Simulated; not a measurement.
**CH2F2 on Ru (001)**

Aim: for Ru, adsorb CH2F2 from several starts and take the binding apart.

Computed with an electronic-structure code (DFT PBE, scalar-relativistic, plane waves, PAW, unless a step's input says otherwise).

2 further runs of the same task are left out: 2 set aside as unsound or not needed.

## Step 1: The starting structure

Symmetry: P3m1, No. 156, trigonal system. The conventional cell has a = 2.720 Å, b = 2.720 Å, c = 22.445 Å, α = 90.00°, β = 90.00°, γ = 120.00°. Ru (site symmetry 3m) is surrounded by 9 Ru at 2.66 to 2.72 Å. Ru (site symmetry 3m) is surrounded by 12 Ru at 2.66 to 2.72 Å. Ru (site symmetry 3m) is surrounded by 12 Ru at 2.59 to 2.72 Å. Around Ru (site symmetry 3m) lie 9 Ru at 2.59 to 2.72 Å.

As a file:

```xyz
16
Lattice="5.4401 0.0000 0.0000 -2.7200 4.7112 0.0000 0.0000 0.0000 22.4452" Properties=species:S:1:pos:R:3 pbc="T T T"
Ru    1.3600    0.7852    8.0000
Ru    0.0000    3.1408    8.0000
Ru    4.0800    0.7852    8.0000
Ru    2.7200    3.1408    8.0000
Ru    0.0000    1.5704   10.1484
Ru   -1.3600    3.9260   10.1484
Ru    2.7200    1.5704   10.1484
Ru    1.3600    3.9260   10.1484
Ru    1.3600    0.7852   12.3071
Ru    0.0000    3.1408   12.3071
Ru    4.0800    0.7852   12.3071
Ru    2.7200    3.1408   12.3071
Ru    0.0000    1.5704   14.3710
Ru   -1.3600    3.9260   14.3710
Ru    2.7200    1.5704   14.3710
Ru    1.3600    3.9260   14.3710
```

Planes are indexed in the bulk's conventional cell (P6_3/mmc (No. 194)), a = 2.720 Å, b = 2.720 Å, c = 4.297 Å, α = 90.00°, β = 90.00°, γ = 120.00°.

It is a (001) slab, 6.4 Å thick as cut, with 16 Å of vacuum, in a 2×2 surface cell; its outer planes are Ru (top) and Ru (bottom). An earlier relaxation, lower half held, gave -94050.3878 eV, work function 4.93 eV (top face), 4.98 eV (bottom face), dipole along +c 0.008 e·Å per cell.

## Step 2: CH2F2, upright, over a bridge (Ru-Ru) site

input.yaml

```yaml
crystal:
  lattice:
    - [5.4400501815, 0.0, 0.0]
    - [-2.7200250907, 4.711221655, 0.0]
    - [0.0, 0.0, 26.7011542447]
  atoms:
    - { symbol: Ru, position: [0.3333333333, 0.1666666667, 0.2996125159] }
    - { symbol: Ru, position: [0.3333333333, 0.6666666667, 0.2996125159] }
    - { symbol: Ru, position: [0.8333333333, 0.1666666667, 0.2996125159] }
    - { symbol: Ru, position: [0.8333333333, 0.6666666667, 0.2996125159] }
    - { symbol: Ru, position: [0.1666666667, 0.3333333333, 0.3800728858] }
    - { symbol: Ru, position: [0.1666666667, 0.8333333333, 0.3800728858] }
    - { symbol: Ru, position: [0.6666666667, 0.3333333333, 0.3800728858] }
    - { symbol: Ru, position: [0.6666666667, 0.8333333333, 0.3800728858] }
    - { symbol: Ru, position: [0.3333333333, 0.1666666667, 0.4609218028] }
    - { symbol: Ru, position: [0.3333333333, 0.6666666667, 0.4609218028] }
    - { symbol: Ru, position: [0.8333333333, 0.1666666667, 0.4609218028] }
    - { symbol: Ru, position: [0.8333333333, 0.6666666667, 0.4609218028] }
    - { symbol: Ru, position: [0.1666666667, 0.3333333333, 0.5382174431] }
    - { symbol: Ru, position: [0.1666666667, 0.8333333333, 0.5382174431] }
    - { symbol: Ru, position: [0.6666666667, 0.3333333333, 0.5382174431] }
    - { symbol: Ru, position: [0.6666666667, 0.8333333333, 0.5382174431] }
    - { symbol: F, position: [0.4166666667, 0.8333333333, 0.7047270988] }
    - { symbol: C, position: [0.2514260469, 0.782636597, 0.6624817341] }
    - { symbol: F, position: [0.4166666667, 0.8333333333, 0.6202363694] }
    - { symbol: H, position: [0.1605788597, 0.9253532729, 0.6624817341] }
    - { symbol: H, position: [0.0768773283, 0.5584680468, 0.6624817341] }
basis:
  ecutwfc: 420
kpoints:
  mp_grid: { grid: [4, 4, 1] }
hamiltonian:
  xc: pbe
scf:
  occupations: { method: gaussian, width: 0.1 }
output:
  forces: true
  eigenvalues: true
relax:
  adjacent_minimum: "off"
  f_tol: 0.04
  max_steps: 100
  constraints: [{ sites: [0, 1, 2, 3, 4, 5, 6, 7] }]
efield:
  axis: 3
  dipole_correction: true
  ramp_width: 0.04
```

Run with:

```console
$ dft run input.yaml --threads 4 --pin off --max-ram 10240MiB --backend cpu --events-out ev --progress --plain --runs-dir out
```

Standard output:

```text
Warning: RAYON_NUM_THREADS=4 ignored (pool sized by the plan → 4); use --threads N
Engine: dft, aarch64-unknown-linux-gnu
Pseudopotentials: kind: paw
Pseudopotential: Ru, paw, valence charge 16, recommended cutoff 420 eV (normal), Ru.paw
Pseudopotential: F, paw, valence charge 7, recommended cutoff 420 eV (normal), F.paw
Pseudopotential: C, paw, valence charge 4, recommended cutoff 420 eV (normal), C.paw
Pseudopotential: H, paw, valence charge 1, recommended cutoff 420 eV (normal), H.paw
Functional definition: PBE
  parameter kappa = 0.804
  parameter beta = 0.06672455060314922
  exchange = pbe_x(kappa = kappa, mu = beta*pi^2/3)
  correlation = pbe_c(beta = beta)
Crystal: 21 atoms, lattice volume = 684.331 Å³
Basis set: ecut = 420 eV, 13355 PW (Γ), exchange–correlation on 80×80×360 points (8 copies of the dense FFT grid, shifted against one another)
Bands: 166, of which v1, the nominal top of the filled ones, is band 138 counted from 1 (137 counted from 0)
Symmetry: 1 space group operations
Space group: P1 (ITA 1), of the structure as read, at distance tolerance 8.8e-5 Å
k-points: 10 of 16 (time reversal used)
Non-local potential: Ru, projectors of the file, l = 0: 3, l = 1: 2, l = 2: 2, l = 3: 1
Non-local potential: F, projectors of the file, l = 0: 2, l = 1: 2, l = 2: 1
Non-local potential: C, projectors of the file, l = 0: 2, l = 1: 2, l = 2: 1
Non-local potential: H, projectors of the file, l = 0: 2, l = 1: 1
PAW form: soft (Blöchl's): semilocal exchange-correlation on the pseudo side does not see the compensation charge
PAW one-centre angular grid: Ru, 590 points (default); XC on 64 Gauss nodes
PAW one-centre angular grid: F, 110 points (default); XC on 64 Gauss nodes
PAW one-centre angular grid: C, 110 points (default); XC on 64 Gauss nodes
PAW one-centre angular grid: H, 110 points (default); XC on 64 Gauss nodes
Initial density: superposition of atomic densities (neutral atoms: chi_scale 0, normalization atom), corrected by the library's trained network
Initial wavefunctions: pseudopotential atomic-orbital guess
Functional: x = pbe(κ = 0.804, μ = 0.2195149727645171), c = pbe(β = 0.06672455060314922)
SCF iter   1: F=—  HF=-95948.851605 eV  |F-HF|=—  |Δ(HF+E_count)|=         —  Δρ=1.09e-2  dr2=3.18e0  ethr=1.77e-3  p=0.043 e·Å  D=1.14e-2 V/Å  ΔV_dip=-0.30 eV  dr2_dipole=6.78e-3  V_vac-E_F(+/−)=4.46/4.77 eV  ⟨swp⟩=7.1  Hψ=6906  notcnv=0  defer=4
efield: sawtooth ramp at fractional position 0.9822 (placed from the atoms, in the widest stretch of the axis that holds none; the zero of the levels goes with the place), width 0.0400; the density the first Hamiltonian is built on has a dipole p = 0.043 e·Å; the dipole correction subtracts the counter field D = 1.14e-2 V/Å, which shifts the + side's vacuum level by -0.30 eV against the − side's; the planar-averaged density in the ramp window peaks in size at 7.7e-6 e/Å³
preconditioner: auto → LDOS  [metal: Δε(μ)=0.006 eV  Ē_g=5.060 eV  σ=0.100 eV  W_gap=0.04  n_scr=138 (ndim 8)  ℏωp=17.0 eV  f_vac=0.571  D(μ)=25.91/eV (n_scr^D=202)  β→1.0]
SCF iter   2: F=—  HF=-95948.794239 eV  |F-HF|=—  |Δ(HF+E_count)|=   5.74e-2  Δρ=6.49e-3  dr2=2.27e-1  ethr=1.15e-3  p=0.104 e·Å  D=2.75e-2 V/Å  ΔV_dip=-0.74 eV  dr2_dipole=3.65e-3  V_vac-E_F(+/−)=4.14/4.88 eV  ⟨swp⟩=2.0  Hψ=2702  notcnv=0  defer=87
SCF iter   3: F=—  HF=-95948.765719 eV  |F-HF|=—  |Δ(HF+E_count)|=   2.85e-2  Δρ=3.48e-3  dr2=1.21e-1  ethr=8.23e-5  p=0.113 e·Å  D=3.00e-2 V/Å  ΔV_dip=-0.80 eV  dr2_dipole=3.40e-3  V_vac-E_F(+/−)=4.15/4.95 eV  ⟨swp⟩=3.0  Hψ=2434  notcnv=0  defer=128
SCF iter   4: F=—  HF=-95948.753740 eV  |F-HF|=—  |Δ(HF+E_count)|=   1.20e-2  Δρ=1.12e-3  dr2=2.36e-2  ethr=4.40e-5  p=0.112 e·Å  D=2.95e-2 V/Å  ΔV_dip=-0.79 eV  dr2_dipole=9.11e-4  V_vac-E_F(+/−)=4.18/4.97 eV  ⟨swp⟩=2.7  Hψ=2155  notcnv=0  defer=51
SCF iter   5: F=—  HF=-95948.753081 eV  |F-HF|=—  |Δ(HF+E_count)|=   6.59e-4  Δρ=2.83e-4  dr2=2.16e-3  ethr=8.54e-6  p=0.116 e·Å  D=3.07e-2 V/Å  ΔV_dip=-0.82 eV  dr2_dipole=4.98e-4  V_vac-E_F(+/−)=4.16/4.98 eV  ⟨swp⟩=2.0  Hψ=2220  notcnv=0  defer=51
SCF iter   6: F=—  HF=-95948.753136 eV  |F-HF|=—  |Δ(HF+E_count)|=   5.53e-5  Δρ=9.93e-5  dr2=2.80e-4  ethr=7.83e-7  p=0.116 e·Å  D=3.07e-2 V/Å  ΔV_dip=-0.82 eV  dr2_dipole=5.73e-5  V_vac-E_F(+/−)=4.17/4.99 eV  ⟨swp⟩=2.2  Hψ=2235  notcnv=0  defer=51
SCF iter   7: F=-95948.753103 eV  HF=-95948.753133 eV  |F-HF|=2.98e-5  |Δ(HF+E_count)|=   2.87e-6  Δρ=4.18e-5  dr2=3.81e-5  ethr=1.45e-8  p=0.116 e·Å  D=3.06e-2 V/Å  ΔV_dip=-0.82 eV  dr2_dipole=1.26e-5  V_vac-E_F(+/−)=4.17/4.99 eV  ⟨swp⟩=11.2  Hψ=7850  notcnv=0
SCF 1 converged in 7 iterations: F = -95948.753103 eV  dr2 = 3.81e-5
relax step   1: F+E_penalty+E_count = -95948.75310318 eV  Δ(F+E_penalty+E_count) = +0.000e0 eV  max|allowed force component| = 1.052e0 eV/Å  Δτ_max = 0.0000 Å  (7 SCF iters, dr2 threshold 4.00e-5 eV, accepted)
[... from here on, the SCF cycles and remarks between the steps are left out ...]
relax step   2: F+E_penalty+E_count = -95948.98194506 eV  Δ(F+E_penalty+E_count) = -2.288e-1 eV  max|allowed force component| = 3.272e-1 eV/Å  Δτ_max = 0.1946 Å  (7 SCF iters, dr2 threshold 6.91e-5 eV, accepted)
relax step   3: F+E_penalty+E_count = -95949.08759162 eV  Δ(F+E_penalty+E_count) = -1.056e-1 eV  max|allowed force component| = 1.924e-1 eV/Å  Δτ_max = 0.1948 Å  (7 SCF iters, dr2 threshold 6.69e-6 eV, accepted)
relax step   4: F+E_penalty+E_count = -95949.15247868 eV  Δ(F+E_penalty+E_count) = -6.489e-2 eV  max|allowed force component| = 2.657e-1 eV/Å  Δτ_max = 0.1950 Å  (8 SCF iters, dr2 threshold 3.59e-6 eV, accepted)
relax step   5: F+E_penalty+E_count = -95949.19808151 eV  Δ(F+E_penalty+E_count) = -4.560e-2 eV  max|allowed force component| = 7.647e-2 eV/Å  Δτ_max = 0.2000 Å  (7 SCF iters, dr2 threshold 2.44e-5 eV, accepted)
relax step   6: F+E_penalty+E_count = -95949.22333816 eV  Δ(F+E_penalty+E_count) = -2.526e-2 eV  max|allowed force component| = 1.184e-1 eV/Å  Δτ_max = 0.2000 Å  (10 SCF iters, accepted)
relax step   7: F+E_penalty+E_count = -95949.24123717 eV  Δ(F+E_penalty+E_count) = -1.790e-2 eV  max|allowed force component| = 4.537e-2 eV/Å  Δτ_max = 0.2000 Å  (9 SCF iters, accepted)
relax step   8: F+E_penalty+E_count = -95949.24914267 eV  Δ(F+E_penalty+E_count) = -7.906e-3 eV  max|allowed force component| = 2.923e-1 eV/Å  Δτ_max = 0.1955 Å  (9 SCF iters, accepted)
relax step   9: F+E_penalty+E_count = -95949.25617016 eV  Δ(F+E_penalty+E_count) = -7.027e-3 eV  max|allowed force component| = 2.548e-1 eV/Å  Δτ_max = 0.1793 Å  (6 SCF iters, dr2 threshold 1.25e-5 eV, accepted)
relax step  10: F+E_penalty+E_count = -95949.26161057 eV  Δ(F+E_penalty+E_count) = -5.440e-3 eV  max|allowed force component| = 2.476e-1 eV/Å  Δτ_max = 0.1895 Å  (6 SCF iters, dr2 threshold 4.93e-5 eV, accepted)
relax step  11: F+E_penalty+E_count = -95949.26514505 eV  Δ(F+E_penalty+E_count) = -3.534e-3 eV  max|allowed force component| = 2.890e-1 eV/Å  Δτ_max = 0.1685 Å  (6 SCF iters, dr2 threshold 4.66e-5 eV, accepted)
relax step  12: F+E_penalty+E_count = -95949.27316590 eV  Δ(F+E_penalty+E_count) = -8.021e-3 eV  max|allowed force component| = 6.262e-2 eV/Å  Δτ_max = 0.2000 Å  (6 SCF iters, dr2 threshold 7.89e-5 eV, accepted)
relax step  13: F+E_penalty+E_count = -95949.27559087 eV  Δ(F+E_penalty+E_count) = -2.425e-3 eV  max|allowed force component| = 4.393e-2 eV/Å  Δτ_max = 0.0803 Å  (8 SCF iters, accepted)
relax step  14: F+E_penalty+E_count = -95949.27264267 eV  Δ(F+E_penalty+E_count) = +2.948e-3 eV  max|allowed force component| = 2.649e-1 eV/Å  Δτ_max = 0.1434 Å  (8 SCF iters, rejected (line search))
relax step  15: F+E_penalty+E_count = -95949.27639563 eV  Δ(F+E_penalty+E_count) = -8.048e-4 eV  max|allowed force component| = 1.409e-1 eV/Å  Δτ_max = 0.0703 Å  (8 SCF iters, accepted)
relax step  16: F+E_penalty+E_count = -95949.27754974 eV  Δ(F+E_penalty+E_count) = -1.154e-3 eV  max|allowed force component| = 8.674e-2 eV/Å  Δτ_max = 0.0890 Å  (6 SCF iters, dr2 threshold 9.78e-6 eV, accepted)
relax step  17: F+E_penalty+E_count = -95949.27815756 eV  Δ(F+E_penalty+E_count) = -6.078e-4 eV  max|allowed force component| = 2.167e-2 eV/Å  Δτ_max = 0.0128 Å  (5 SCF iters, dr2 threshold 2.85e-6 eV, accepted)
relax step  18: F+E_penalty+E_count = -95949.27815895 eV  Δ(F+E_penalty+E_count) = -1.395e-6 eV  max|allowed force component| = 2.186e-2 eV/Å  Δτ_max = 0.0000 Å  (3 SCF iters, accepted)
SCF converged after 3 iterations
Free energy (F): -95949.278159 eV
Harris-Foulkes:  -95949.278159 eV  (|F-HF|=2.30e-8)
Internal energy: -95949.124516 eV  (E = F + TS)
E sigma→0 (E₀):  -95949.201337 eV
Entropy (-TS):   -0.153643 eV (-7.316 meV/atom)
Fermi energy:    4.586189 eV
Dipole field:    D = -0.002242 V/Å  (p = -0.008479 e·Å, saw-weighted, corrected)
Work function:   Φ+ = 5.0425 eV   Φ− = 4.9826 eV
Levels:          The Fermi level and band energies are counted from a zero that moves with the ramp; work functions are not
--- Per-component energies (eV) ---
  E_band       = -5771.637893
  E_kinetic    = 8735.906752
  E_local      = -486754.809535  (includes V_loc(G=0)·N_el)
  E_nonlocal   = 5674.133917
  E_hartree    = 237178.330397
  E_xc         = -3257.386676
  E_vxc        = -4091.370001  (∫ρ·V_xc dr)
  E_paw        = -55875.479417  (= ΣΔE_a)
  E_vpaw       = -3691.151573  (= ΣTr[D̂ρ^β])
  E_aug_tail   = -0.001611  (compensation charges beyond the density's cutoff)
  E_efield     = 0.000010  (sawtooth field / dipole correction)
  E_vefield    = -1.019370  (∫n·V_field dr)
  E_ewald      = 198350.181647
  E_smearing   = -0.153643  (= −TS)
  E_closure    = -0.000000  (closes the sum)
  Σ components = -95949.278159   (vs F -95949.278159, Δ=0.00e0)
--- Forces (eV/Å), atoms counted from 1 ---
  atom   1  Ru     0.01041354    -0.00523796     0.71987007
  atom   2  Ru     0.00317386     0.01308990     0.72064303
  atom   3  Ru    -0.01045053    -0.00899463     0.71942790
  atom   4  Ru    -0.00304397     0.00112100     0.72126610
  atom   5  Ru    -0.00359960     0.00230972    -0.71395549
  atom   6  Ru    -0.00207390    -0.00188251    -0.72495191
  atom   7  Ru     0.00305060     0.00485424    -0.72312175
  atom   8  Ru     0.00220244     0.00141781    -0.72393462
  atom   9  Ru     0.00029620    -0.00209932     0.00054439
  atom  10  Ru     0.00033200    -0.00195797    -0.00317957
  atom  11  Ru    -0.00106086    -0.00200321     0.00032108
  atom  12  Ru    -0.00052208    -0.00288954    -0.00116239
  atom  13  Ru     0.00141189     0.00093675     0.00112308
  atom  14  Ru     0.00525025     0.00317302     0.00142706
  atom  15  Ru     0.00025253    -0.00520659     0.00039260
  atom  16  Ru    -0.00660515     0.00467221     0.00162425
  atom  17  F     -0.00358189     0.02050608    -0.02185950
  atom  18  C     -0.00169048    -0.01425367     0.00394188
  atom  19  F      0.00483457    -0.01448492     0.01383958
  atom  20  H     -0.00014982    -0.00780175    -0.00849171
  atom  21  H      0.00155197     0.01468388     0.01608581
  max |Σ_I F_I| component: 1.50e-4 eV/Å
--- Band table (eV; the first three rows and the last of 10) ---
  k-point 0: bands = ["-68.6536", "-68.5348", "-68.5278", "-68.5266", "-68.5235", "-68.4431", "-68.4419", "-68.4410", "-68.1384", "-68.0660", "-68.0488", "-68.0474", "-68.0464", "-67.9720", "-67.9718", "-67.9717", "-39.0216", "-39.0203", "-39.0169", "-38.9916", "-38.9307", "-38.9298", "-38.9298", "-38.6611", "-38.6540", "-38.6514", "-38.5558", "-38.5373", "-38.5370", "-38.5365", "-38.4316", "-38.4308", "-38.4288", "-38.2910", "-38.2907", "-38.2904", "-38.2744", "-38.2739", "-38.2730", "-38.2344", "-38.2342", "-38.1917", "-38.1909", "-38.1902", "-38.1183", "-38.1182", "-38.0442", "-38.0350", "-38.0328", "-38.0312", "-37.9586", "-37.9583", "-37.9580", "-37.9170", "-37.8719", "-37.8716", "-37.8710", "-37.8033", "-37.8031", "-37.8031", "-37.7150", "-37.7150", "-37.6429", "-37.6429", "-21.9219", "-20.5130", "-8.0053", "-3.9186", "-3.8248", "-3.8013", "-2.8868", "-1.6867", "-1.4386", "-1.4384", "-1.4366", "-1.3519", "-1.3500", "-1.3452", "-1.2884", "-1.1766", "-1.1756", "-1.1753", "-0.9336", "-0.5426", "-0.4683", "-0.3842", "-0.3810", "-0.3798", "-0.0820", "0.0389", "0.0390", "0.0398", "0.1396", "0.1401", "0.1414", "0.8482", "0.8514", "0.8520", "1.2982", "1.7453", "1.7454", "1.8627", "1.8640", "1.8668", "1.9362", "1.9365", "2.0170", "2.0337", "2.0353", "2.0363", "2.1331", "2.5038", "2.5039", "2.6649", "2.6649", "2.8408", "3.0686", "3.0704", "3.0734", "3.2228", "3.2230", "3.2241", "3.5674", "3.5679", "3.5705", "3.7443", "3.7454", "4.6784", "4.7177", "4.7178", "4.7244", "4.7266", "4.7276", "4.7382", "4.7394", "4.7409", "5.5387", "5.5390", "5.6055", "5.6071", "5.6081", "5.7301", "5.7314", "5.7521", "5.9268", "5.9278", "5.9295", "5.9354", "5.9393", "5.9406", "6.1342", "6.1351", "6.1369", "6.5331", "6.5331", "6.5356", "6.5989", "6.5989", "6.5993", "6.9642", "6.9657", "6.9668", "7.7734", "7.7757", "7.7780", "8.6854"]
[... 3 lines left out ...]
--- Relaxed structure (18 steps of the walk, 17 accepted, 0 SCFs on fresh bases) ---
  F+E_penalty+E_count = -95949.27815895 eV   max|allowed force component| = 2.186e-2 eV/Å
  atoms:
    - { symbol: Ru, position: [0.3333333332999999, 0.1666666667, 0.29961251589999993] }
    - { symbol: Ru, position: [0.3333333332999999, 0.6666666666999999, 0.29961251589999993] }
    - { symbol: Ru, position: [0.8333333333, 0.1666666667, 0.29961251589999993] }
    - { symbol: Ru, position: [0.8333333332999999, 0.6666666666999999, 0.29961251589999993] }
    - { symbol: Ru, position: [0.16666666669999994, 0.3333333332999999, 0.3800728857999999] }
    - { symbol: Ru, position: [0.16666666669999994, 0.8333333333, 0.3800728857999999] }
    - { symbol: Ru, position: [0.6666666666999999, 0.3333333332999999, 0.3800728857999999] }
    - { symbol: Ru, position: [0.6666666666999999, 0.8333333333, 0.3800728857999999] }
    - { symbol: Ru, position: [0.3333563165773168, 0.1668256653396843, 0.4608092141271142] }
    - { symbol: Ru, position: [0.33331411387671744, 0.6666949299014895, 0.4608698971177732] }
    - { symbol: Ru, position: [0.8334290548916344, 0.1668056066443474, 0.46089117358622805] }
    - { symbol: Ru, position: [0.8334229905693042, 0.6667715509661539, 0.4609777447976196] }
    - { symbol: Ru, position: [0.16644566164389876, 0.33343108790872883, 0.538242750234268] }
    - { symbol: Ru, position: [0.16566532216911478, 0.8328294640442062, 0.5382050176493043] }
    - { symbol: Ru, position: [0.667390605371571, 0.33446763663349216, 0.5382547050833845] }
    - { symbol: Ru, position: [0.6672059589416208, 0.8329193383161383, 0.5382645594302952] }
    - { symbol: F, position: [0.2837469243853702, 0.6117907127533925, 0.7340515235566535] }
    - { symbol: C, position: [0.22093972741361953, 0.7820682724522685, 0.7051763216124386] }
    - { symbol: F, position: [0.46333335139816706, 0.9725614839264196, 0.6801531686428722] }
    - { symbol: H, position: [0.1558267629395675, 0.9010540019781622, 0.7298807838059338] }
    - { symbol: H, position: [0.05926674434616691, 0.6486178416344842, 0.6774169396672226] }
```

Run time: 10 min. Hardware: 4 threads of Arm Neoverse V2, shared host; peak memory 2.8 GiB.

Step by step:

```
step  energy from step 1 (eV/cell)  largest force component (eV/Å)
   1                        0.0000                          1.0515
   2                       -0.2288                          0.3272
   3                       -0.3345                          0.1924
   4                       -0.3994                          0.2657
   5                       -0.4450                          0.0765
   6                       -0.4702                          0.1184
   7                       -0.4881                          0.0454
   8                       -0.4960                          0.2923
   9                       -0.5031                          0.2548
  10                       -0.5085                          0.2476
  11                       -0.5120                          0.2890
  12                       -0.5201                          0.0626
  13                       -0.5225                          0.0439
  14                       -0.5195                          0.2649
  15                       -0.5233                          0.1409
  16                       -0.5244                          0.0867
  17                       -0.5251                          0.0217
  18                       -0.5251                          0.0219
```

Step 1 is the start. Step 14 was tried and not accepted.

The cell repeats along c, and a dipole correction in the vacuum removes the field between the copies.

Atoms 1, 2, 3, 4, 5, 6, 7, 8 (counted from 1; the input counts from 0) are held at their places.

From the log: work function 5.04 eV (top face), 4.98 eV (bottom face); dipole along +c -0.008 e·Å per cell.

(Part 1 of 3 ends here.)
